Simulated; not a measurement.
# C₄H₁₁Al: single points with varied inputs, part 2 of 2

Gaussian basis; the settings change from run to run.

## (9) SPW92/cc-pVTZ-DK

This run has charge -1, multiplicity 2, coordinates scaled by 0.96, high accuracy.

Contents of in.yaml:

```yaml
crystal:
  periodic: [false, false, false]
  atoms:
    - {symbol: C, position_ang: [-0.908152, 1.525448, 0.836108]}
    - {symbol: C, position_ang: [0.332151, 1.011081, 1.424761]}
    - {symbol: Al, position_ang: [1.149291, -0.516131, 0.681120]}
    - {symbol: C, position_ang: [0.594872, -1.428819, -0.872175]}
    - {symbol: C, position_ang: [-0.514673, -0.893719, -1.667134]}
    - {symbol: H, position_ang: [-0.781739, 1.787973, -0.171774]}
    - {symbol: H, position_ang: [-1.260045, 2.379782, 1.336576]}
    - {symbol: H, position_ang: [-1.677876, 0.812591, 0.866814]}
    - {symbol: H, position_ang: [0.189608, 0.801457, 2.449169]}
    - {symbol: H, position_ang: [1.071574, 1.765098, 1.427050]}
    - {symbol: H, position_ang: [2.381806, -1.067970, 1.408163]}
    - {symbol: H, position_ang: [0.378944, -2.416876, -0.568243]}
    - {symbol: H, position_ang: [1.454863, -1.537670, -1.474074]}
    - {symbol: H, position_ang: [-0.305885, 0.069939, -2.026775]}
    - {symbol: H, position_ang: [-0.729495, -1.493898, -2.502497]}
    - {symbol: H, position_ang: [-1.397225, -0.819885, -1.104657]}
basis:
  gaussian: {orbitals: cc-pVTZ-DK}
total_charge: -1
magnetization: {spin_polarized: true, initial_magnetization: 1}
hamiltonian: {xc: {name: SPW92}}
accuracy: high
output: {forces: true}
```

Run with:

```
> dft run in.yaml --threads 4 --pin off --events-out ev --progress --plain --max-ram 10444MiB
```

The program printed, cut to the lines that bear on the results:

```text
Functional definition: SPW92
  name "SPW92"
  cite "Dirac, Proc. Camb. Phil. Soc. 26, 376 (1930) doi:10.1017/S0305004100016108"
  cite "Slater, Phys. Rev. 81, 385 (1951) doi:10.1103/PhysRev.81.385"
  cite "Perdew & Wang, Phys. Rev. B 45, 13244 (1992) doi:10.1103/PhysRevB.45.13244"
[...]
5613 factors; integrals over basis functions are off by at most 2.0e-8 eV
[...]
mean field -10867.64338971 eV, -399.3785282185 hartree, gradient 8.7e-8 eV, S^2 0.751620; 1 other end points of the search recorded, 0 dependent functions left out
[...]
reference -10867.64339438 eV, -399.3785283901 hartree; 25, 24 occupied and 283, 284 virtual orbitals, 5613 factors
Total energy: -10867.64339438 eV, -399.3785283901 hartree
Relativity: scalar
Atom 0 at    -0.908152     1.525448     0.836108 Å, force     0.615706    -0.120908     0.433668 eV/Å
[...]
Atom 6 at    -1.260045     2.379782     1.336576 Å, force    -0.808821     1.729735     0.914773 eV/Å
Atom 7 at    -1.677876     0.812591     0.866814 Å, force    -1.492224    -1.430344     0.010514 eV/Å
Atom 8 at     0.189608     0.801457     2.449169 Å, force    -0.333033    -0.396240     1.739855 eV/Å
Atom 9 at     1.071574     1.765098     1.427050 Å, force     1.193661     1.324605    -0.069836 eV/Å
Atom 10 at     2.381806    -1.067970     1.408163 Å, force     1.050691    -0.470146     0.619468 eV/Å
Atom 11 at     0.378944    -2.416876    -0.568243 Å, force    -0.466568    -1.649684     0.495912 eV/Å
Atom 12 at     1.454863    -1.537670    -1.474074 Å, force     1.456015    -0.103071    -1.078488 eV/Å
Atom 13 at    -0.305885     0.069939    -2.026775 Å, force     0.394940     1.920576    -0.653937 eV/Å
Atom 14 at    -0.729495    -1.493898    -2.502497 Å, force    -0.538067    -1.125666    -1.710330 eV/Å
Atom 15 at    -1.397225    -0.819885    -1.104657 Å, force    -1.725282     0.194839     1.124030 eV/Å
Dipole moment:    -0.786438     0.352618    -0.464658 e Å
```

Wall time 30 s (4 threads of Arm Neoverse V2, shared host); peak memory 3.1 GiB.

Largest force 2.117 eV/Å, ⟨S²⟩ 0.752.

## (10) wB97/6-31G*

Set apart from the defaults: atoms shaken by 0.03 Å, finite nuclei.

Contents of in.yaml:

```yaml
crystal:
  periodic: [false, false, false]
  atoms:
    - {symbol: C, position_ang: [-0.913820, 1.595292, 0.841947]}
    - {symbol: C, position_ang: [0.306641, 1.091811, 1.476973]}
    - {symbol: Al, position_ang: [1.242343, -0.536029, 0.693946]}
    - {symbol: C, position_ang: [0.627852, -1.454988, -0.918067]}
    - {symbol: C, position_ang: [-0.489774, -0.908073, -1.766027]}
    - {symbol: H, position_ang: [-0.829126, 1.878780, -0.177221]}
    - {symbol: H, position_ang: [-1.308518, 2.475871, 1.371393]}
    - {symbol: H, position_ang: [-1.780792, 0.869930, 0.881034]}
    - {symbol: H, position_ang: [0.178240, 0.843120, 2.524338]}
    - {symbol: H, position_ang: [1.143485, 1.834718, 1.504272]}
    - {symbol: H, position_ang: [2.481925, -1.136814, 1.450808]}
    - {symbol: H, position_ang: [0.407528, -2.492146, -0.556997]}
    - {symbol: H, position_ang: [1.495451, -1.577030, -1.539205]}
    - {symbol: H, position_ang: [-0.291809, 0.028571, -2.050259]}
    - {symbol: H, position_ang: [-0.780999, -1.519333, -2.604668]}
    - {symbol: H, position_ang: [-1.500497, -0.885895, -1.171817]}
basis:
  gaussian: {orbitals: "6-31G*", nuclear_model: gaussian}
hamiltonian: {xc: {name: wB97}}
```

Same command.

The program printed, cut to the lines that bear on the results:

```text
Functional definition: wB97
  name "wB97"
  cite "Chai & Head-Gordon, J. Chem. Phys. 128, 084106 (2008) doi:10.1063/1.2834918"
  cite "Becke, J. Chem. Phys. 107, 8554 (1997) doi:10.1063/1.475007"
[...]
  # The coefficients of nought are those of the uniform gas.
[...]
      + integral(e_c_pw_opposite_spin*poly(b97_u_opposite, 1, cos1, cos2, cos3, cos4))
1364 factors; their error is unknown
455 factors; integrals over basis functions are off by at most 1.4e-5 eV
[...]
mean field -10922.25969648 eV, -401.3856404723 hartree, gradient 3.1e-5 eV, S^2 0.000000; 0 other end points of the search recorded, 0 dependent functions left out
reference -10922.25968527 eV, -401.3856400600 hartree; 24, 24 occupied and 77, 77 virtual orbitals, 1364 factors
Total energy: -10922.25968527 eV, -401.3856400600 hartree
```

It took 3.1 s on 4 threads of Arm Neoverse V2, shared host; peak memory 0.25 GiB.

## (11) The runs in one table

```tsv
level	charge	multiplicity	geometry	functions	energy (eV)	time
B2PLYP/cc-pVTZ-DK	0	1	relaxed	308	-10932.231	34 s
wB97/def2-TZVPD	0	1	relaxed	290	-10925.141	12 s
rPW86-PBE/def2-TZVP	-1	2	relaxed, point charge	227	-10946.395	14 s
B3LYP/6-31G*	0	1	shaken	101	-10920.263	1.6 s
BHLYP/def2-TZVPP	0	1	scaled, point charge	320	-10921.500	7 s
BHLYP/pcseg-2	0	3	relaxed, point charge	308	-10918.714	42 s
B2PLYP/6-31++G**	0	1	relaxed	165	-10915.728	8.5 s
SPW92/cc-pVTZ-DK	-1	2	scaled	308	-10867.643	30 s
wB97/6-31G*	0	1	shaken	101	-10922.260	3.1 s
```

## (12) Results

The summary covers parts 1 to 2.

| quantity | value |
| --- | --- |
| runs | 9 |
| quickest | B3LYP/6-31G*, 1.6 s |
| slowest | BHLYP/pcseg-2, 42 s |
| spread of total energies, same state and geometry | 16.5 eV |
| dipole, same state and geometry | 0.56 to 0.62 D |

What this shows: Run time spans a factor of 27, from B3LYP/6-31G* to BHLYP/pcseg-2. The jobs differ in tasks and options as well as level. Total energies at one charge and spin differ by 17 eV between levels, so only differences within one level mean anything. Some of these runs are scalar-relativistic and others not, which shifts the totals of all-electron atoms past neon by eV; core potentials, where a basis has them, take the core out of the total altogether. At the PBE0-D4/def2-TZVP geometry and in the same state, runs without warnings or point charges leave forces up to 0.29 eV/Å (B2PLYP/6-31++G**), against 22.7 eV/Å where the atoms were moved.
